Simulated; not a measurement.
# AgB4Au: what a guessed cell relaxes into

The task: take a trial cell of AgB4Au to zero force and stress.

Method: DFT PBE, scalar-relativistic, plane waves, PAW.

**1. The starting structure**

The structure is hexagonal, space group P6/mmm (No. 191). The conventional cell has a = 3.204 Å, b = 3.204 Å, c = 6.661 Å, α = 90.00°, β = 90.00°, γ = 120.00°. Ag (site symmetry 6/mmm) has 12 B at 2.52 Å as nearest neighbours. B (site symmetry 3m) has 3 B at 1.85 Å and 3 Au at 2.46 Å and 3 Ag at 2.52 Å as nearest neighbours. Around Au (site symmetry 6/mmm) lie 12 B at 2.46 Å.

As a file:

```cif
data_structure
_symmetry_space_group_name_H-M 'P6/mmm'
_symmetry_Int_Tables_number 191
_cell_length_a 3.2040
_cell_length_b 3.2040
_cell_length_c 6.6605
_cell_angle_alpha 90.000
_cell_angle_beta 90.000
_cell_angle_gamma 120.000
_cell_volume 59.22
loop_
_atom_site_label
_atom_site_type_symbol
_atom_site_symmetry_multiplicity
_atom_site_Wyckoff_symbol
_atom_site_fract_x
_atom_site_fract_y
_atom_site_fract_z
_atom_site_occupancy
Ag1 Ag 1 a 0.00000 0.00000 0.00000 1
B1 B 4 h 0.33333 0.66667 0.74327 1
Au1 Au 1 b 0.00000 0.00000 0.50000 1
```

Recipe of the guess: species swapped into a database cell of TiVB4 (P6/mmm, No. 191), with Ag on the Ti sites and Au on the V sites. Its size is a rough estimate.

**2. The guess as it stands, on a coarse mesh**

input.yaml reads:

```yaml
crystal:
  lattice:
    - [3.20402775, 0.0, 0.0]
    - [-1.60201388, 2.77476943, 0.0]
    - [0.0, 0.0, 6.66053472]
  atoms:
    - { symbol: Ag, position: [0.0, 0.0, 0.0] }
    - { symbol: B, position: [0.33333333, 0.66666667, 0.74326992] }
    - { symbol: B, position: [0.33333333, 0.66666667, 0.25673008] }
    - { symbol: B, position: [0.66666667, 0.33333333, 0.74326992] }
    - { symbol: B, position: [0.66666667, 0.33333333, 0.25673008] }
    - { symbol: Au, position: [0.0, 0.0, 0.5] }
basis:
  ecutwfc: 420
kpoints:
  mp_grid: { grid: [6, 6, 4] }
hamiltonian:
  xc: pbe
scf:
  occupations: { method: gaussian, width: 0.1 }
  lower_state_search: "off"
output:
  forces: true
  stress: true
  eigenvalues: true
```

Started as:

```console
dft run input.yaml --threads 1 --pin off --max-ram 2048MiB --backend cpu --events-out ev --progress --plain --runs-dir out
```

What it wrote, cut to the lines that bear on the results:

```text
Warning: RAYON_NUM_THREADS=1 ignored (pool sized by the plan → 1); use --threads N
[...]
Pseudopotentials: kind: paw
Pseudopotential: Ag, paw, valence charge 19, recommended cutoff 420 eV (normal), Ag.paw
Pseudopotential: B, paw, valence charge 3, recommended cutoff 420 eV (normal), B.paw
Pseudopotential: Au, paw, valence charge 19, recommended cutoff 420 eV (normal), Au.paw
Functional definition: PBE
[...]
Crystal: 6 atoms, lattice volume = 59.215 Å³
Basis set: ecut = 420 eV, 1163 PW (Γ), exchange–correlation on 48×48×90 points (8 copies of the dense FFT grid, shifted against one another)
Bands: 31, of which v1, the nominal top of the filled ones, is band 25 counted from 1 (24 counted from 0)
Symmetry: 24 space group operations
Space group: P6/mmm (ITA 191), of the structure as read, at distance tolerance 3.9e-5 Å
k-points: 21 of 144
[...]
SCF iter   1: F=—  HF=-21358.501676 eV  |F-HF|=—  |Δ(HF+E_count)|=         —  Δρ=1.10e-2  dr2=1.69e-1  ethr=1.77e-3  ⟨swp⟩=5.7  Hψ=2391  notcnv=0  defer=7
[...]
SCF iter   8: F=-21358.478517 eV  HF=-21358.478517 eV  |F-HF|=1.02e-9  |Δ(HF+E_count)|=   3.41e-9  Δρ=2.24e-6  dr2=3.20e-9  ethr=2.00e-10  ⟨swp⟩=8.3  Hψ=2376  notcnv=0
[...]
SCF converged after 8 iterations
Free energy (F): -21358.478517 eV
[...]
E sigma→0 (E₀):  -21358.472750 eV
Entropy (-TS):   -0.011533 eV (-1.922 meV/atom)
Fermi energy:    16.365474 eV
[...]
--- Forces (eV/Å), atoms counted from 1 ---
  atom   1  Ag    -0.00000000    -0.00000000     0.00000000
  atom   2  B      0.00000000    -0.00000000     0.12934934
  atom   3  B      0.00000000    -0.00000000    -0.12934934
  atom   4  B     -0.00000000     0.00000000     0.12934934
  atom   5  B     -0.00000000     0.00000000    -0.12934934
  atom   6  Au    -0.00000000     0.00000000     0.00000000
[...]
--- Stress (GPa, compression-positive) ---
        0.336780      -0.000000       0.000000
       -0.000000       0.336780       0.000000
        0.000000       0.000000      34.494734
  P = ⅓ Tr σ = 11.7228 GPa (117.228 kbar)
--- Band table (eV; the first three rows and the last of 21) ---
[...]
```

Run time: 2.2 s. Hardware: 1 thread of Arm Neoverse V2, shared host; peak memory 0.34 GiB.

From the probe: pressure 11.7 GPa, largest force 0.13 eV/Å, gap on this mesh none (metal). A cheap, loose relaxation comes first.

**3. Rough relaxation on the coarse mesh**

input.yaml: that of step 2 with these lines changed.

```diff
@@ -25 +25,6 @@
   eigenvalues: true
+relax:
+  adjacent_minimum: "off"
+  f_tol: 0.04
+  max_steps: 70
+  cell: { stress_tol: 0.4 }
```

Started as:

```console
dft run input.yaml --threads 1 --pin off --max-ram 2048MiB --backend cpu --events-out ev --progress --plain --runs-dir out
```

What it wrote:

```text
Warning: RAYON_NUM_THREADS=1 ignored (pool sized by the plan → 1); use --threads N
Engine: dft, aarch64-unknown-linux-gnu
Pseudopotentials: kind: paw
Pseudopotential: Ag, paw, valence charge 19, recommended cutoff 420 eV (normal), Ag.paw
Pseudopotential: B, paw, valence charge 3, recommended cutoff 420 eV (normal), B.paw
Pseudopotential: Au, paw, valence charge 19, recommended cutoff 420 eV (normal), Au.paw
Functional definition: PBE
  parameter kappa = 0.804
  parameter beta = 0.06672455060314922
  exchange = pbe_x(kappa = kappa, mu = beta*pi^2/3)
  correlation = pbe_c(beta = beta)
Crystal: 6 atoms, lattice volume = 59.215 Å³
Basis set: ecut = 420 eV, 1163 PW (Γ), exchange–correlation on 48×48×90 points (8 copies of the dense FFT grid, shifted against one another)
Bands: 31, of which v1, the nominal top of the filled ones, is band 25 counted from 1 (24 counted from 0)
Symmetry: 24 space group operations
Space group: P6/mmm (ITA 191), of the structure as read, at distance tolerance 3.9e-5 Å
k-points: 21 of 144
Non-local potential: Ag, projectors of the file, l = 0: 3, l = 1: 2, l = 2: 2, l = 3: 1
Non-local potential: B, projectors of the file, l = 0: 2, l = 1: 2, l = 2: 1
Non-local potential: Au, projectors of the file, l = 0: 3, l = 1: 2, l = 2: 2, l = 3: 1
PAW form: soft (Blöchl's): semilocal exchange-correlation on the pseudo side does not see the compensation charge
PAW one-centre angular grid: Ag, 590 points (default); XC on 64 Gauss nodes
PAW one-centre angular grid: B, 110 points (default); XC on 64 Gauss nodes
PAW one-centre angular grid: Au, 590 points (default); XC on 64 Gauss nodes
Initial density: superposition of atomic densities (neutral atoms: chi_scale 0, normalization atom), corrected by the library's trained network
Initial wavefunctions: pseudopotential atomic-orbital guess
Functional: x = pbe(κ = 0.804, μ = 0.2195149727645171), c = pbe(β = 0.06672455060314922)
SCF iter   1: F=—  HF=-21358.501676 eV  |F-HF|=—  |Δ(HF+E_count)|=         —  Δρ=1.10e-2  dr2=1.69e-1  ethr=1.77e-3  ⟨swp⟩=5.7  Hψ=2391  notcnv=0  defer=7
preconditioner: auto → Kerker (q_TF=auto, 2.652 Å⁻¹)  [metal: Δε(μ)=0.051 eV  Ē_g=9.713 eV  σ=0.100 eV  W_gap=0.28  n_scr=22 (ndim 8)  ℏωp=28.1 eV  f_vac=0.000  D(μ)=1.72/eV (n_scr^D=10)]
SCF iter   2: F=—  HF=-21358.481649 eV  |F-HF|=—  |Δ(HF+E_count)|=   2.00e-2  Δρ=3.22e-3  dr2=2.10e-2  ethr=3.39e-4  ⟨swp⟩=1.3  Hψ=831  notcnv=0  defer=8
SCF iter   3: F=—  HF=-21358.479484 eV  |F-HF|=—  |Δ(HF+E_count)|=   2.17e-3  Δρ=1.40e-3  dr2=5.55e-3  ethr=4.20e-5  ⟨swp⟩=1.0  Hψ=626  notcnv=0  defer=8
SCF iter   4: F=—  HF=-21358.478618 eV  |F-HF|=—  |Δ(HF+E_count)|=   8.66e-4  Δρ=5.76e-4  dr2=3.87e-4  ethr=1.11e-5  ⟨swp⟩=2.0  Hψ=721  notcnv=0  defer=8
SCF iter   5: F=—  HF=-21358.478532 eV  |F-HF|=—  |Δ(HF+E_count)|=   8.64e-5  Δρ=2.50e-4  dr2=8.26e-5  ethr=7.73e-7  ⟨swp⟩=2.3  Hψ=955  notcnv=0  defer=8
SCF iter   6: F=—  HF=-21358.478517 eV  |F-HF|=—  |Δ(HF+E_count)|=   1.51e-5  Δρ=5.04e-5  dr2=2.45e-6  ethr=1.65e-7  ⟨swp⟩=2.0  Hψ=798  notcnv=0  defer=8
SCF iter   7: F=—  HF=-21358.478517 eV  |F-HF|=—  |Δ(HF+E_count)|=   1.92e-7  Δρ=1.16e-5  dr2=1.16e-7  ethr=4.89e-9  ⟨swp⟩=2.1  Hψ=840  notcnv=0  defer=8
SCF iter   8: F=-21358.478517 eV  HF=-21358.478517 eV  |F-HF|=1.01e-9  |Δ(HF+E_count)|=   3.45e-9  Δρ=2.24e-6  dr2=3.20e-9  ethr=2.00e-10  ⟨swp⟩=8.3  Hψ=2375  notcnv=0
SCF 1 converged in 8 iterations: F = -21358.478517 eV  dr2 = 3.20e-9
relax step   1: F+E_penalty+E_count = -21358.47851663 eV  Δ(F+E_penalty+E_count) = +0.000e0 eV  max|allowed force component| = 1.293e-1 eV/Å  Δτ_max = 0.0000 Å  P = +11.723 GPa  Ω = 59.215 Å³  (8 SCF iters, dr2 threshold 1.00e-7 eV, accepted)
Crystal: 6 atoms, lattice volume = 61.588 Å³
Basis set: ecut = 420 eV, 1199 PW (Γ), exchange–correlation on 48×48×90 points (8 copies of the dense FFT grid, shifted against one another)
Initial density: handed on by an earlier stage of this run
Initial wavefunctions: those handed on with the density
iter 1 solved again at ethr=5.69e-4 eV; its pass at ethr=3.10e-3 eV (dr2=2.84e-1 eV) is discarded
SCF iter   1: F=—  HF=-21359.058169 eV  |F-HF|=—  |Δ(HF+E_count)|=         —  Δρ=1.35e-2  dr2=2.88e-1  ethr=5.69e-4  ⟨swp⟩=1.1  Hψ=3150  notcnv=0
preconditioner: auto → Kerker (q_TF=auto, 2.635 Å⁻¹)  [metal: Δε(μ)=0.002 eV  Ē_g=9.522 eV  σ=0.100 eV  W_gap=0.01  n_scr=22 (ndim 8)  ℏωp=27.6 eV  f_vac=0.000  D(μ)=4.91/eV (n_scr^D=50)]
SCF iter   2: F=—  HF=-21359.023177 eV  |F-HF|=—  |Δ(HF+E_count)|=   3.50e-2  Δρ=7.05e-3  dr2=9.78e-2  ethr=5.69e-4  ⟨swp⟩=1.0  Hψ=652  notcnv=0
SCF iter   3: F=—  HF=-21359.006292 eV  |F-HF|=—  |Δ(HF+E_count)|=   1.69e-2  Δρ=1.54e-3  dr2=4.49e-3  ethr=1.96e-4  ⟨swp⟩=1.6  Hψ=681  notcnv=0
SCF iter   4: F=—  HF=-21359.005623 eV  |F-HF|=—  |Δ(HF+E_count)|=   6.69e-4  Δρ=3.97e-4  dr2=4.12e-4  ethr=8.97e-6  ⟨swp⟩=1.6  Hψ=865  notcnv=0  defer=2
SCF iter   5: F=—  HF=-21359.005539 eV  |F-HF|=—  |Δ(HF+E_count)|=   8.39e-5  Δρ=1.75e-4  dr2=3.61e-5  ethr=8.25e-7  ⟨swp⟩=1.8  Hψ=693  notcnv=0  defer=2
SCF iter   6: F=—  HF=-21359.005532 eV  |F-HF|=—  |Δ(HF+E_count)|=   7.07e-6  Δρ=7.05e-5  dr2=6.40e-6  ethr=7.21e-8  ⟨swp⟩=2.0  Hψ=1020  notcnv=0  defer=2
SCF iter   7: F=-21359.005531 eV  HF=-21359.005531 eV  |F-HF|=8.34e-8  |Δ(HF+E_count)|=   9.72e-7  Δρ=1.87e-5  dr2=1.99e-7  ethr=1.20e-9  ⟨swp⟩=5.3  Hψ=2594  notcnv=0
SCF 2 converged in 7 iterations: F = -21359.005531 eV  dr2 = 1.99e-7
relax step   2: F+E_penalty+E_count = -21359.00553118 eV  Δ(F+E_penalty+E_count) = -5.270e-1 eV  max|allowed force component| = 1.258e-1 eV/Å  Δτ_max = 0.0043 Å  P = +4.184 GPa  Ω = 61.588 Å³  energy of the carried Pulay correction = -2.828e-3 eV  (7 SCF iters, dr2 threshold 6.00e-7 eV, accepted)
Crystal: 6 atoms, lattice volume = 61.975 Å³
Basis set: ecut = 420 eV, 1189 PW (Γ), exchange–correlation on 48×48×90 points (8 copies of the dense FFT grid, shifted against one another)
iter 1 solved again at ethr=3.62e-5 eV; its pass at ethr=3.10e-3 eV (dr2=1.81e-2 eV) is discarded
SCF iter   1: F=—  HF=-21359.478378 eV  |F-HF|=—  |Δ(HF+E_count)|=         —  Δρ=5.88e-3  dr2=1.85e-2  ethr=3.62e-5  ⟨swp⟩=2.0  Hψ=3278  notcnv=0
preconditioner: auto → Kerker (q_TF=auto, 2.632 Å⁻¹)  [metal: Δε(μ)=0.082 eV  Ē_g=9.461 eV  σ=0.100 eV  W_gap=0.41  n_scr=24 (ndim 8)  ℏωp=27.5 eV  f_vac=0.000  D(μ)=2.25/eV (n_scr^D=22)]
SCF iter   2: F=—  HF=-21359.476272 eV  |F-HF|=—  |Δ(HF+E_count)|=   2.11e-3  Δρ=3.17e-3  dr2=5.18e-3  ethr=3.62e-5  ⟨swp⟩=1.0  Hψ=651  notcnv=0
SCF iter   3: F=—  HF=-21359.475673 eV  |F-HF|=—  |Δ(HF+E_count)|=   5.99e-4  Δρ=5.03e-4  dr2=1.55e-4  ethr=1.04e-5  ⟨swp⟩=2.6  Hψ=949  notcnv=0
SCF iter   4: F=—  HF=-21359.475614 eV  |F-HF|=—  |Δ(HF+E_count)|=   5.91e-5  Δρ=9.95e-5  dr2=1.01e-5  ethr=3.11e-7  ⟨swp⟩=2.1  Hψ=1043  notcnv=0
SCF iter   5: F=—  HF=-21359.475612 eV  |F-HF|=—  |Δ(HF+E_count)|=   1.68e-6  Δρ=3.47e-5  dr2=1.21e-6  ethr=2.02e-8  ⟨swp⟩=2.3  Hψ=1005  notcnv=0
SCF iter   6: F=-21359.475612 eV  HF=-21359.475612 eV  |F-HF|=1.72e-7  |Δ(HF+E_count)|=   2.32e-7  Δρ=1.21e-5  dr2=1.91e-7  ethr=1.20e-9  ⟨swp⟩=5.0  Hψ=2526  notcnv=0
SCF 3 converged in 6 iterations: F = -21359.475612 eV  dr2 = 1.91e-7
relax step   3: F+E_penalty+E_count = -21359.47561199 eV  Δ(F+E_penalty+E_count) = -4.701e-1 eV  max|allowed force component| = 1.187e-1 eV/Å  Δτ_max = 0.0102 Å  P = +4.107 GPa  Ω = 61.975 Å³  energy of the carried Pulay correction = -3.280e-3 eV  (6 SCF iters, dr2 threshold 6.00e-7 eV, accepted)
[... from here on, the SCF cycles and remarks between the steps are left out ...]
relax step   4: F+E_penalty+E_count = -21359.78232579 eV  Δ(F+E_penalty+E_count) = -3.067e-1 eV  max|allowed force component| = 1.623e-2 eV/Å  Δτ_max = 0.0148 Å  P = +2.476 GPa  Ω = 62.836 Å³  energy of the carried Pulay correction = -4.273e-3 eV  (7 SCF iters, dr2 threshold 6.00e-7 eV, accepted)
relax step   5: F+E_penalty+E_count = -21359.92975052 eV  Δ(F+E_penalty+E_count) = -1.474e-1 eV  max|allowed force component| = 2.020e-2 eV/Å  Δτ_max = 0.0018 Å  P = +0.351 GPa  Ω = 64.040 Å³  energy of the carried Pulay correction = -5.637e-3 eV  (7 SCF iters, dr2 threshold 6.00e-7 eV, accepted)
relax step   6: F+E_penalty+E_count = -21359.94174900 eV  Δ(F+E_penalty+E_count) = -1.200e-2 eV  max|allowed force component| = 1.059e-2 eV/Å  Δτ_max = 0.0035 Å  P = -0.142 GPa  Ω = 64.424 Å³  energy of the carried Pulay correction = -6.067e-3 eV  (6 SCF iters, dr2 threshold 6.00e-7 eV, accepted)
relax step   7: F+E_penalty+E_count = -21359.94287582 eV  Δ(F+E_penalty+E_count) = -1.127e-3 eV  max|allowed force component| = 6.656e-3 eV/Å  Δτ_max = 0.0009 Å  P = -0.005 GPa  Ω = 64.328 Å³  energy of the carried Pulay correction = -5.960e-3 eV  (5 SCF iters, dr2 threshold 6.00e-7 eV, accepted)
relax step   8: F+E_penalty+E_count = -21360.00872793 eV  Δ(F+E_penalty+E_count) = -6.585e-2 eV  max|allowed force component| = 5.542e-3 eV/Å  Δτ_max = 0.0000 Å  P = +1.331 GPa  Ω = 64.328 Å³  stress off target by 3.64e0 GPa  SCF on the basis re-selected at this cell (its energy is not comparable with the rows above)  (7 SCF iters)
relax step   9: F+E_penalty+E_count = -21360.01981940 eV  Δ(F+E_penalty+E_count) = -1.109e-2 eV  max|allowed force component| = 1.307e-2 eV/Å  Δτ_max = 0.0038 Å  P = +0.481 GPa  Ω = 64.891 Å³  energy of the carried Pulay correction = -5.975e-4 eV  (7 SCF iters, dr2 threshold 6.00e-7 eV, accepted)
relax step  10: F+E_penalty+E_count = -21360.02052072 eV  Δ(F+E_penalty+E_count) = -7.013e-4 eV  max|allowed force component| = 6.906e-3 eV/Å  Δτ_max = 0.0021 Å  P = -0.062 GPa  Ω = 65.190 Å³  energy of the carried Pulay correction = -9.486e-4 eV  (6 SCF iters, dr2 threshold 6.00e-7 eV, accepted)
iter 1 solved again at ethr=1.64e-8 eV; its pass at ethr=3.10e-3 eV (dr2=8.20e-6 eV) is discarded
SCF iter   1: F=—  HF=-21360.021440 eV  |F-HF|=—  |Δ(HF+E_count)|=         —  Δρ=1.24e-4  dr2=6.78e-7  ethr=1.64e-8  ⟨swp⟩=3.4  Hψ=4023  notcnv=0
preconditioner: auto → Kerker (q_TF=auto, 2.610 Å⁻¹)  [metal: Δε(μ)=0.080 eV  Ē_g=9.059 eV  σ=0.100 eV  W_gap=0.43  n_scr=24 (ndim 8)  ℏωp=26.8 eV  f_vac=0.000  D(μ)=1.28/eV (n_scr^D=4)]
SCF iter   2: F=—  HF=-21360.021450 eV  |F-HF|=—  |Δ(HF+E_count)|=   9.78e-6  Δρ=6.28e-5  dr2=1.29e-7  ethr=1.36e-9  ⟨swp⟩=2.5  Hψ=1096  notcnv=0
SCF iter   3: F=—  HF=-21360.021457 eV  |F-HF|=—  |Δ(HF+E_count)|=   7.09e-6  Δρ=1.36e-5  dr2=1.31e-8  ethr=2.58e-10  ⟨swp⟩=2.1  Hψ=976  notcnv=0
SCF iter   4: F=-21360.021457 eV  HF=-21360.021457 eV  |F-HF|=1.89e-10  |Δ(HF+E_count)|=   3.14e-7  Δρ=1.23e-6  dr2=1.43e-9  ethr=7.68e-12  ⟨swp⟩=4.7  Hψ=2372  notcnv=0
SCF 11 converged in 4 iterations: F = -21360.021457 eV  dr2 = 1.43e-9
relax step  11: F+E_penalty+E_count = -21360.02145738 eV  Δ(F+E_penalty+E_count) = -9.367e-4 eV  max|allowed force component| = 6.929e-3 eV/Å  Δτ_max = 0.0000 Å  P = -0.070 GPa  Ω = 65.190 Å³  stress off target by 1.32e-1 GPa  SCF on the basis re-selected at this cell (its energy is not comparable with the rows above)  (4 SCF iters)
basis re-selected at this cell: Δ(F+E_penalty+E_count) = -9.367e-4 eV, ΔP = -0.008 GPa vs the last step (what re-selecting the basis moved, of the pressure what is left beyond the Pulay correction that the steps carried, after the strain that the cell walked since its last selection, with what the two solves' SCF thresholds leave and, on support functions, any second-order correction that the steps lacked; it is no measure of the basis error at this ecutwfc). This SCF's stress stands 1.32e-1 GPa from its target on what of the cell is left free (relax.cell.stress_tol is 4.00e-1 GPa) and its largest allowed force component is 6.93e-3 eV/Å (relax.f_tol is 4.00e-2 eV/Å): within both
SCF converged after 4 iterations
Free energy (F): -21360.021457 eV
Harris-Foulkes:  -21360.021457 eV  (|F-HF|=1.89e-10)
Internal energy: -21360.015045 eV  (E = F + TS)
E sigma→0 (E₀):  -21360.018251 eV
Entropy (-TS):   -0.006412 eV (-1.069 meV/atom)
Fermi energy:    13.915061 eV
--- Per-component energies (eV) ---
  E_band       = -532.180681
  E_kinetic    = 1315.796842
  E_local      = -5103.851354  (includes V_loc(G=0)·N_el)
  E_nonlocal   = 205.927563
  E_hartree    = 2246.134703
  E_xc         = -537.652752
  E_vxc        = -657.754800  (∫ρ·V_xc dr)
  E_paw        = -13923.881790  (= ΣΔE_a)
  E_vpaw       = -784.570885  (= ΣTr[D̂ρ^β])
  E_aug_tail   = 0.001747  (compensation charges beyond the density's cutoff)
  E_ewald      = -5562.490002
  E_smearing   = -0.006412  (= −TS)
  E_closure    = 0.000000  (closes the sum)
  Σ components = -21360.021457   (vs F -21360.021457, Δ=0.00e0)
--- Forces (eV/Å), atoms counted from 1 ---
  atom   1  Ag     0.00000000    -0.00000000     0.00000000
  atom   2  B      0.00000000    -0.00000000    -0.00692915
  atom   3  B      0.00000000    -0.00000000     0.00692915
  atom   4  B     -0.00000000    -0.00000000    -0.00692915
  atom   5  B     -0.00000000    -0.00000000     0.00692915
  atom   6  Au     0.00000000     0.00000000     0.00000000
  max |Σ_I F_I| component: 5.55e-17 eV/Å
--- Stress (GPa, compression-positive) ---
       -0.131863      -0.000000      -0.000000
       -0.000000      -0.131863       0.000000
       -0.000000       0.000000       0.054823
  P = ⅓ Tr σ = -0.0696 GPa (-0.696 kbar)
--- Band table (eV; the first three rows and the last of 21) ---
  k-point 0: bands = ["-91.6710", "-78.0486", "-43.1492", "-43.0809", "-43.0809", "-41.5307", "-41.5307", "-41.4881", "1.5627", "2.6678", "5.6811", "8.0060", "9.0815", "9.1794", "9.1794", "9.3484", "9.3484", "9.9330", "10.0239", "10.0239", "10.4365", "10.4365", "14.6336", "14.7875", "14.7875", "15.1396", "15.1396", "20.7113", "21.3300", "21.3300", "22.6214"]
  k-point 1: bands = ["-91.6710", "-78.0486", "-43.1492", "-43.0809", "-43.0809", "-41.5307", "-41.5307", "-41.4881", "1.6613", "2.4644", "6.0382", "7.8039", "9.1096", "9.1905", "9.1905", "9.3359", "9.3359", "9.6136", "10.0302", "10.0302", "10.4289", "10.4289", "14.8348", "14.8348", "15.0918", "15.0918", "15.4131", "19.2862", "21.4850", "21.4850", "22.4078"]
  k-point 2: bands = ["-91.6710", "-78.0486", "-43.1492", "-43.0809", "-43.0809", "-41.5307", "-41.5307", "-41.4881", "1.8315", "2.2023", "6.5514", "7.4124", "9.2040", "9.2040", "9.2152", "9.2749", "9.3212", "9.3212", "10.0368", "10.0368", "10.4210", "10.4210", "14.9173", "14.9173", "15.0087", "15.0087", "17.0721", "17.2901", "21.7943", "21.7943", "22.0421"]
  k-point 20: bands = ["-91.6668", "-78.0421", "-43.1490", "-43.1490", "-43.1365", "-41.5824", "-41.5824", "-41.4783", "6.4781", "6.4781", "6.6226", "6.6226", "7.7310", "8.0552", "8.8685", "8.8685", "8.9115", "8.9115", "10.8203", "10.8203", "10.8466", "10.8607", "10.8607", "11.4120", "16.0316", "16.0316", "16.1581", "16.1581", "16.5936", "18.3982", "22.5486"]
--- Relaxed structure (9 steps of the walk, 9 accepted, 2 SCFs on fresh bases) ---
  F+E_penalty+E_count = -21360.02145738 eV   max|allowed force component| = 6.929e-3 eV/Å   (the final SCF, on the basis selected at the relaxed cell)
  cell:  # Å, volume = 65.1902 Å³
    - [3.0236604277488817, 2.7242446337495942e-9, 0.0]
    - [-1.5118302162337063, 2.6185667414861316, 0.0]
    - [0.0, 0.0, 8.233522849895087]
  atoms:
    - { symbol: Ag, position: [4.820321100779707e-35, 1.5424448595041283e-35, 0.0] }
    - { symbol: B, position: [0.3333333333333333, 0.6666666666666666, 0.7488461218563836] }
    - { symbol: B, position: [0.3333333333333333, 0.6666666666666666, 0.2511538781436162] }
    - { symbol: B, position: [0.6666666666666664, 0.33333333333333326, 0.7488461218563836] }
    - { symbol: B, position: [0.6666666666666664, 0.33333333333333326, 0.2511538781436162] }
    - { symbol: Au, position: [1.2845426019396725e-35, 1.3255154215135517e-34, 0.49999999999999994] }
```

It took 27 s on 1 thread of Arm Neoverse V2, shared host; peak memory 0.37 GiB.

The steps of the relaxation:

| step | energy from step 1 (eV/cell) | largest force component (eV/Å) | pressure (GPa) | volume (Å³) |
| --- | --- | --- | --- | --- |
| 1 | 0.0000 | 0.1293 | 11.72 | 59.22 |
| 2 | -0.5270 | 0.1258 | 4.18 | 61.59 |
| 3 | -0.9971 | 0.1187 | 4.11 | 61.98 |
| 4 | -1.3038 | 0.0162 | 2.48 | 62.84 |
| 5 | -1.4512 | 0.0202 | 0.35 | 64.04 |
| 6 | -1.4632 | 0.0106 | -0.14 | 64.42 |
| 7 | -1.4644 | 0.0067 | 0.00 | 64.33 |
| 8 | -1.5302 | 0.0055 | 1.33 | 64.33 |
| 9 | -1.5413 | 0.0131 | 0.48 | 64.89 |
| 10 | -1.5420 | 0.0069 | -0.06 | 65.19 |
| 11 | -1.5429 | 0.0069 | -0.07 | 65.19 |

Step 1 is the start. Steps 8, 11 each repeat the geometry before them on a plane-wave basis chosen anew, so the energy can jump there without any move.

|  | before | after | change |
| --- | --- | --- | --- |
| a (Å) | 3.204 | 3.024 | -5.6 % |
| b (Å) | 3.204 | 3.024 | -5.6 % |
| c (Å) | 6.661 | 8.234 | +23.6 % |
| volume (Å³/atom) | 9.87 | 10.87 | +10.1 % |
| shortest distance (Å) | 1.850 | 1.746 | -5.6 % |
| space group (0.01 Å) | P6/mmm | P6/mmm | same |

Forces and stress were held to the start's 24 operations: a distortion of lower symmetry was not tested.

(Continued in part 2 of 2.)
